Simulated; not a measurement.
# Sr2Ti2O5: the cost of one run

Method: DFT PBE, scalar-relativistic, plane waves, PAW.

**1. The starting structure**

Symmetry: Cmmm, No. 65, orthorhombic system. Conventional cell: a = 7.815 Å, b = 7.951 Å, c = 3.940 Å, α = 90.00°, β = 90.00°, γ = 90.00°. Sr (site symmetry m2m) has 10 O at 2.68 to 2.91 Å in its first shell of neighbours. Ti (site symmetry 2mm) is surrounded by 5 O at 1.95 to 1.99 Å. O (site symmetry 2/m) has 2 Ti at 1.99 Å and 4 Sr at 2.77 Å in its first shell of neighbours. O (site symmetry 2mm) has 2 Ti at 1.98 Å and 4 Sr at 2.68 to 2.91 Å in its first shell of neighbours. O (site symmetry mmm) is surrounded by 2 Ti at 1.95 Å and 4 Sr at 2.78 Å.

Coordinates:

```cif
data_structure
_symmetry_space_group_name_H-M 'P 1'
_symmetry_Int_Tables_number 1
_cell_length_a 7.8801
_cell_length_b 8.7524
_cell_length_c 8.8734
_cell_angle_alpha 78.470
_cell_angle_beta 63.639
_cell_angle_gamma 63.246
_cell_volume 489.65
loop_
_atom_site_label
_atom_site_type_symbol
_atom_site_fract_x
_atom_site_fract_y
_atom_site_fract_z
_atom_site_occupancy
Sr1 Sr 0.62325 0.00000 0.75350 1
Sr2 Sr 0.12325 0.00000 0.75350 1
Sr3 Sr 0.62325 0.50000 0.25350 1
Sr4 Sr 0.12325 0.50000 0.25350 1
Sr5 Sr 0.87675 0.00000 0.24650 1
Sr6 Sr 0.37675 0.00000 0.24650 1
Sr7 Sr 0.87675 0.50000 0.74650 1
Sr8 Sr 0.37675 0.50000 0.74650 1
Ti1 Ti 0.87480 0.25040 0.50000 1
Ti2 Ti 0.37480 0.25040 0.50000 1
Ti3 Ti 0.87480 0.75040 0.00000 1
Ti4 Ti 0.37480 0.75040 0.00000 1
Ti5 Ti 0.62520 0.24960 0.00000 1
Ti6 Ti 0.12520 0.24960 0.00000 1
Ti7 Ti 0.62520 0.74960 0.50000 1
Ti8 Ti 0.12520 0.74960 0.50000 1
O1 O 0.75000 0.25000 0.75000 1
O2 O 0.25000 0.25000 0.75000 1
O3 O 0.75000 0.75000 0.25000 1
O4 O 0.25000 0.75000 0.25000 1
O5 O 0.00000 0.25000 0.25000 1
O6 O 0.50000 0.25000 0.25000 1
O7 O 0.00000 0.75000 0.75000 1
O8 O 0.50000 0.75000 0.75000 1
O9 O 0.63740 0.22520 0.50000 1
O10 O 0.13740 0.22520 0.50000 1
O11 O 0.63740 0.72520 0.00000 1
O12 O 0.13740 0.72520 0.00000 1
O13 O 0.86260 0.27480 0.00000 1
O14 O 0.36260 0.27480 0.00000 1
O15 O 0.86260 0.77480 0.50000 1
O16 O 0.36260 0.77480 0.50000 1
O17 O 0.75000 0.00000 0.00000 1
O18 O 0.25000 0.00000 0.00000 1
O19 O 0.75000 0.50000 0.50000 1
O20 O 0.25000 0.50000 0.50000 1
```

The runs take a perfect supercell of 36 atoms; the defect goes to fractional position (0.750, 0.250, 0.750).

**2. The perfect supercell**

Input file input.yaml:

```yaml
crystal:
  lattice:
    - [0.0, 0.0, -7.880074]
    - [7.81546, 0.0, -3.940037]
    - [0.0, -7.950674, -3.940037]
  atoms:
    - { symbol: Sr, position: [0.623248, 0.0, 0.753504] }
    - { symbol: Sr, position: [0.123248, 0.0, 0.753504] }
    - { symbol: Sr, position: [0.623248, 0.5, 0.253504] }
    - { symbol: Sr, position: [0.123248, 0.5, 0.253504] }
    - { symbol: Sr, position: [0.876752, 0.0, 0.246496] }
    - { symbol: Sr, position: [0.376752, 0.0, 0.246496] }
    - { symbol: Sr, position: [0.876752, 0.5, 0.746496] }
    - { symbol: Sr, position: [0.376752, 0.5, 0.746496] }
    - { symbol: Ti, position: [0.8748, 0.250399, 0.5] }
    - { symbol: Ti, position: [0.3748, 0.250399, 0.5] }
    - { symbol: Ti, position: [0.8748, 0.750399, 0.0] }
    - { symbol: Ti, position: [0.3748, 0.750399, 0.0] }
    - { symbol: Ti, position: [0.6252, 0.249601, 0.0] }
    - { symbol: Ti, position: [0.1252, 0.249601, 0.0] }
    - { symbol: Ti, position: [0.6252, 0.749601, 0.5] }
    - { symbol: Ti, position: [0.1252, 0.749601, 0.5] }
    - { symbol: O, position: [0.75, 0.25, 0.75] }
    - { symbol: O, position: [0.25, 0.25, 0.75] }
    - { symbol: O, position: [0.75, 0.75, 0.25] }
    - { symbol: O, position: [0.25, 0.75, 0.25] }
    - { symbol: O, position: [0.0, 0.25, 0.25] }
    - { symbol: O, position: [0.5, 0.25, 0.25] }
    - { symbol: O, position: [0.0, 0.75, 0.75] }
    - { symbol: O, position: [0.5, 0.75, 0.75] }
    - { symbol: O, position: [0.637402, 0.225197, 0.5] }
    - { symbol: O, position: [0.137402, 0.225197, 0.5] }
    - { symbol: O, position: [0.637402, 0.725197, 0.0] }
    - { symbol: O, position: [0.137402, 0.725197, 0.0] }
    - { symbol: O, position: [0.862598, 0.274803, 0.0] }
    - { symbol: O, position: [0.362598, 0.274803, 0.0] }
    - { symbol: O, position: [0.862598, 0.774803, 0.5] }
    - { symbol: O, position: [0.362598, 0.774803, 0.5] }
    - { symbol: O, position: [0.75, 0.0, 0.0] }
    - { symbol: O, position: [0.25, 0.0, 0.0] }
    - { symbol: O, position: [0.75, 0.5, 0.5] }
    - { symbol: O, position: [0.25, 0.5, 0.5] }
basis:
  ecutwfc: 420
  fft_grid_basis: typed
kpoints:
  mp_grid: { grid: [2, 2, 2] }
hamiltonian:
  xc: pbe
  pseudopotentials: { kind: paw }
scf:
  occupations: { method: gaussian, width: 0.05 }
output:
  forces: true
  stress: false
  eigenvalues: true
  bader: false
  write_density: true
  volumetric_format: npy
```

On the command line:

```
dft run input.yaml --threads 4 --pin off --max-ram 10240MiB --backend cpu --events-out ev --progress --plain --runs-dir out
```

Q: Estimate wall time and peak memory on 4 threads of Arm Neoverse N1, shared host.

About 15 s, with a peak of 2 GiB.
